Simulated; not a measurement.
# NiPt: a closer look at a trial structure, part 4 of 4

Aim: for this structure of NiPt, compute bands, density of states and charges, tighten the relaxation and test it by its phonons.

DFT PBE, scalar-relativistic, plane waves, PAW.

## 5. Phonons at the zone centre

Input file input.yaml:

```yaml
crystal:
  lattice:
    - [2.7192001434, 0.0, 0.0]
    - [0.0, 2.7192001434, 0.0]
    - [0.0, 0.0, 3.6306958324]
  atoms:
    - { symbol: Ni, position: [0.0, 0.0, 0.0], spin: 0.83 }
    - { symbol: Pt, position: [0.5, 0.5, 0.5], spin: 0.37 }
basis:
  ecutwfc: 420
kpoints:
  mp_grid: { grid: [20, 20, 16] }
hamiltonian:
  xc: pbe
scf:
  occupations: { method: gaussian, width: 0.2 }
output:
  eigenvalues: true
  populations: true
magnetization:
  spin_polarized: true
phonons:
  method: dfpt
  eigenvectors: true
```

Run with:

```console
$ dft run input.yaml --threads 1 --pin off --max-ram 2560MiB --backend cpu --events-out ev --progress --plain --runs-dir out
```

Log:

```text
Warning: RAYON_NUM_THREADS=1 ignored (pool sized by the plan → 1); use --threads N
zone centre: on kpoints.mp_grid the ground state, and the responses unless they are solved on pairs of k-points, stand on 1089 of the mesh's 6400 k-points, reduced under 8 symmetry operations, with k and −k counted as one. Each operation leaves every solved displacement unchanged or reverses it
Engine: dft, x86_64-unknown-linux-gnu
Pseudopotentials: kind: paw
Pseudopotential: Ni, paw, valence charge 18, recommended cutoff 420 eV (normal), Ni.paw
Pseudopotential: Pt, paw, valence charge 18, recommended cutoff 420 eV (normal), Pt.paw
Functional definition: PBE
  parameter kappa = 0.804
  parameter beta = 0.06672455060314922
  exchange = pbe_x(kappa = kappa, mu = beta*pi^2/3)
  correlation = pbe_c(beta = beta)
Crystal: 2 atoms, lattice volume = 26.846 Å³
Basis set: ecut = 420 eV, 537 PW (Γ), exchange–correlation on 40×40×50 points (8 copies of the dense FFT grid, shifted against one another)
Bands: 23, of which v1, the nominal top of the filled ones, is band 18 counted from 1 (17 counted from 0)
Symmetry: 16 space group operations
Space group: P4/mmm (ITA 123), of the structure as read, at distance tolerance 3.0e-5 Å
Magnetic group: BNS 123.339 (UNI 999), of the structure as read, at distance tolerance 3.0e-5 Å
k-points: 594 of 6400
Non-local potential: Ni, projectors of the file, l = 0: 3, l = 1: 2, l = 2: 3, l = 3: 1
Non-local potential: Pt, projectors of the file, l = 0: 3, l = 1: 2, l = 2: 2, l = 3: 1
PAW form: soft (Blöchl's): semilocal exchange-correlation on the pseudo side does not see the compensation charge
PAW one-centre angular grid: Ni, 590 points (default); XC on 64 Gauss nodes
PAW one-centre angular grid: Pt, 590 points (default); XC on 64 Gauss nodes
Initial density: superposition of atomic densities (chi_scale 0.1, normalization cell)
Starting moments: Σ|m| = 1.2 μB on 2 of 2 sites
Initial wavefunctions: pseudopotential atomic-orbital guess
Functional: x = pbe(κ = 0.804, μ = 0.2195149727645171), c = pbe(β = 0.06672455060314922)
SCF 1 converged in 13 iterations: F = -18362.954152 eV  dr2 = 8.10e-10
a single point of the input's cell can leave the moments in the input for a lower state (scf.lower_state_search): this run first made a single point of its cell. This run's own SCFs start from the density of the state that the single point found, with the moments in the input. The single point stayed on the moments in the input.
k-points: 1089 of 6400 (irreducible under 8 space group operations)
Initial density: read from a saved state, or passed on in memory by an earlier SCF of this step, an earlier step, the calling program or the single point that the run made first
Stability of the state it starts from, as read at its close in the collinear treatment: not read negative (Ritz values of 1 − χ₀K, real part plus size of imaginary part, from 0.61 to 0.93, by its mixing steps under the symmetry group of the SCF that read it); its run was given moments
Starting moments: Σ|m| = 1.2 μB on 2 of 2 sites; this step starts from the density that it was given
iter 1 solved again at ethr=7.78e-9 eV; its pass at ethr=3.10e-3 eV (dr2=2.80e-6 eV) is discarded
SCF iter   1: F=—  HF=-18362.954152 eV  |F-HF|=—  |Δ(HF+E_count)|=         —  Δρ=8.50e-7 (↑8.50e-7 ↓5.17e-7)  dr2=2.07e-10  dr2_m=6.75e-11  M=1.051 μB ∫|m|=1.145 μB  β_m=0.65  ethr=7.78e-9  ⟨swp⟩=3.4  Hψ=343334  notcnv=0
preconditioner: auto → none  [metal: Δε(μ)=0.001 eV  Ē_g=10.163 eV  σ=0.200 eV  W_gap=0.00  n_scr=2 (ndim 8)  ℏωp=32.1 eV  f_vac=0.000  D(μ)=2.95/eV (n_scr^D=36)]
SCF iter   2: F=—  HF=-18362.954152 eV  |F-HF|=—  |Δ(HF+E_count)|=   8.59e-9  Δρ=1.15e-6 (↑1.15e-6 ↓3.06e-7)  dr2=2.91e-10  dr2_m=5.89e-11  M=1.051 μB ∫|m|=1.145 μB  β_m=0.30  ethr=1.00e-12  ⟨swp⟩=3.1  Hψ=118037  notcnv=0
SCF iter   3: F=—  HF=-18362.954152 eV  |F-HF|=—  |Δ(HF+E_count)|=  1.31e-10  Δρ=4.82e-7 (↑4.82e-7 ↓2.20e-7)  dr2=1.60e-11  dr2_m=2.81e-11  M=1.051 μB ∫|m|=1.145 μB  β_m=0.42  ethr=1.00e-12  ⟨swp⟩=2.1  Hψ=67450  notcnv=0
SCF iter   4: F=—  HF=-18362.954152 eV  |F-HF|=—  |Δ(HF+E_count)|=  1.09e-11  Δρ=2.80e-7 (↑2.80e-7 ↓2.40e-7)  dr2=1.09e-12  dr2_m=1.61e-11  M=1.051 μB ∫|m|=1.145 μB  β_m=0.71  ethr=1.00e-12  ⟨swp⟩=1.0  Hψ=50094  notcnv=0
SCF iter   5: F=—  HF=-18362.954152 eV  |F-HF|=—  |Δ(HF+E_count)|=  2.18e-11  Δρ=1.61e-7 (↑1.61e-7 ↓1.24e-7)  dr2=3.01e-12  dr2_m=4.62e-12  M=1.051 μB ∫|m|=1.145 μB  β_m=0.66  ethr=1.00e-12  ⟨swp⟩=1.0  Hψ=50094  notcnv=0
SCF iter   6: F=-18362.954152 eV  HF=-18362.954152 eV  |F-HF|=7.28e-12  |Δ(HF+E_count)|=    0.00e0  Δρ=3.52e-8 (↑3.52e-8 ↓2.69e-8)  dr2=3.57e-13  dr2_m=1.34e-13  M=1.051 μB ∫|m|=1.145 μB  ethr=1.00e-12  ⟨swp⟩=3.2  Hψ=188509  notcnv=0
SCF 2 converged in 6 iterations: F = -18362.954152 eV  dr2 = 3.57e-13
DFPT response loops at Γ: preconditioner auto → Kerker (q_TF=auto, 2.865 Å⁻¹) (partly filled bands, converged f_vac=0.000); β = 1.00, the filter's whole step (`scf.mixing.beta` (0.30) is not read by the response loops under this deck's `scf.mixing.preconditioner`; to damp them name `kerker` or `kerker_dos`, under which they read `scf.mixing.beta`, and type it under 1.00, their step now; both keys bind the ground state too); Broyden in place of MSR1
the response loops of the zone centre start from zero, take more passes and end by a threshold: the memory limit or budget leaves too little room for the subspace of the ground state's own states beside the solves, or none could be made (phonons.method)
SCF converged after 6 iterations
Magnetization: 1.0509 μB (18.5254 up, 17.4746 down)
Absolute magnetization: 1.1452 μB (∫|ρ↑−ρ↓|, with the PAW one-centre terms)
Spin contamination: 0.0126 ħ² per cell (⟨S²⟩ above its minimum at these occupations)
Per-site moments (μB) at R_I (Å): [(0.7533994433064249, 1.0907885910996942), (0.33601785182885663, 1.0907885910996942)]
Free energy (F): -18362.954152 eV
Harris-Foulkes:  -18362.954152 eV  (|F-HF|=7.28e-12)
Internal energy: -18362.895154 eV  (E = F + TS)
E sigma→0 (E₀):  -18362.924653 eV
Entropy (-TS):   -0.058999 eV (-29.499 meV/atom)
Fermi energy:    20.319989 eV
--- Per-component energies (eV) ---
  E_band       = -425.285441
  E_kinetic    = 918.826946
  E_local      = -5082.634876  (includes V_loc(G=0)·N_el)
  E_nonlocal   = 837.760367
  E_hartree    = 2064.943874
  E_xc         = -346.247250
  E_vxc        = -411.735668  (∫ρ·V_xc dr)
  E_paw        = -11085.662869  (= ΣΔE_a)
  E_vpaw       = -817.390677  (= ΣTr[D̂ρ^β])
  E_aug_tail   = 0.000679  (compensation charges beyond the density's cutoff)
  E_ewald      = -5669.882024
  E_smearing   = -0.058999  (= −TS)
  E_closure    = 0.000000  (closes the sum)
  Σ components = -18362.954152   (vs F -18362.954152, Δ=0.00e0)
--- Band table (eV; the first three rows and the last of 2178) ---
  k-point 0 ↑: bands = ["-83.2138", "-78.2013", "-43.6578", "-43.5541", "-43.5541", "-32.3923", "-32.3165", "-32.3165", "10.7882", "14.3653", "14.4176", "17.2864", "17.2864", "18.0796", "18.6961", "19.1809", "20.0783", "20.1683", "20.1683", "23.1487", "30.6531", "32.0190", "32.0190"]
  k-point 1 ↑: bands = ["-83.2138", "-78.2013", "-43.6578", "-43.5541", "-43.5541", "-32.3928", "-32.3165", "-32.3165", "10.8394", "14.3782", "14.4372", "17.3039", "17.3039", "18.0595", "18.7064", "19.1610", "20.0663", "20.1222", "20.1222", "22.8756", "30.9907", "32.1256", "32.1256"]
  k-point 2 ↑: bands = ["-83.2137", "-78.2013", "-43.6578", "-43.5541", "-43.5541", "-32.3941", "-32.3165", "-32.3165", "10.9906", "14.4157", "14.4934", "17.3565", "17.3565", "18.0015", "18.7369", "19.1028", "19.9898", "19.9898", "20.0312", "22.1803", "31.8751", "32.4383", "32.4383"]
  k-point 1088 ↓: bands = ["-82.2786", "-77.9715", "-42.7159", "-42.7029", "-42.7029", "-32.3542", "-32.3542", "-32.0886", "14.4938", "15.7143", "15.7143", "17.6875", "18.2396", "18.2396", "19.1307", "19.4363", "20.3119", "21.3497", "27.5872", "27.5999", "27.5999", "29.0092", "29.2935"]
--- Phonons (Γ-DFPT): 4 representative perturbations + reference, on 1089 of 6400 k-points (Σ response iterations 28) ---
  k mesh reduced under 8 symmetry operations, with k and −k counted as one. Each operation leaves every solved displacement unchanged or reverses it
  ASR residual: 3.277e-5 → 0.000e0 eV/Å²; symmetrization residual: 2.067e-5 eV/Å²
  ASR residual per site (eV/Å²): 9.68e-6 3.28e-5
  Γ frequencies (cm⁻¹): 0.00 0.00 0.00 171.55 171.55 231.45
  non-analytic LO–TO correction: not included (Born effective charges unavailable; polar crystals: no LO–TO splitting at Γ)
--- Löwdin populations: 2 sites ---
  site symbol       q [e]    m [muB]
     0     Ni     17.6288     0.7282
     1     Pt     18.0091     0.3594
  spilling = 0.010059 (of n_electrons = 36.000000)
```

Run time: 9.9 min. Hardware: 1 thread of Intel Xeon Gold 6455B (Sapphire Rapids), shared host; peak memory 2.2 GiB.

The optical modes at Γ, the three translations left out (i: imaginary):

```tsv
cm⁻¹	THz	modes
172	5.14	2
231	6.94	1
```

Displacements in the lowest optical mode (172 cm⁻¹), eigenvector over the root of the mass, scaled so that the longest move is 1. It is one member of a degenerate level, so its direction within the level is arbitrary.

```tsv
atom	x	y	z
Ni1	1.00	0.00	0.00
Pt2	-0.30	0.00	0.00
```

Displacements in the highest mode (231 cm⁻¹), eigenvector over the root of the mass, scaled so that the longest move is 1.

```tsv
atom	x	y	z
Ni1	0.00	0.00	1.00
Pt2	0.00	0.00	-0.30
```

## 6. Summary of results

What follows sums up all 4 parts.

| quantity | value |
| --- | --- |
| gap | none (metal) |
| states at the Fermi level | 3.15 per eV per cell |
| Bader charges | Ni +0.37, Pt -0.37 e |
| optical modes at Γ | 172 to 231 cm⁻¹ |

What this shows: Bands cross the Fermi level: a metal at this level of theory. Of the projected weight within 0.25 eV of the Fermi level, the largest part is Ni 3d (64 %) and Pt 5d (32 %). Charge transfer between the atoms is small (Bader charges up to 0.4 e). All optical modes at Γ are real, so no distortion that keeps the cell lowers the energy to second order; that says nothing of other wave vectors. These runs have no spin-orbit coupling; with Pt it would split and shift bands. For a metal these values are sensitive to the k mesh. Other magnetic orders were not searched.
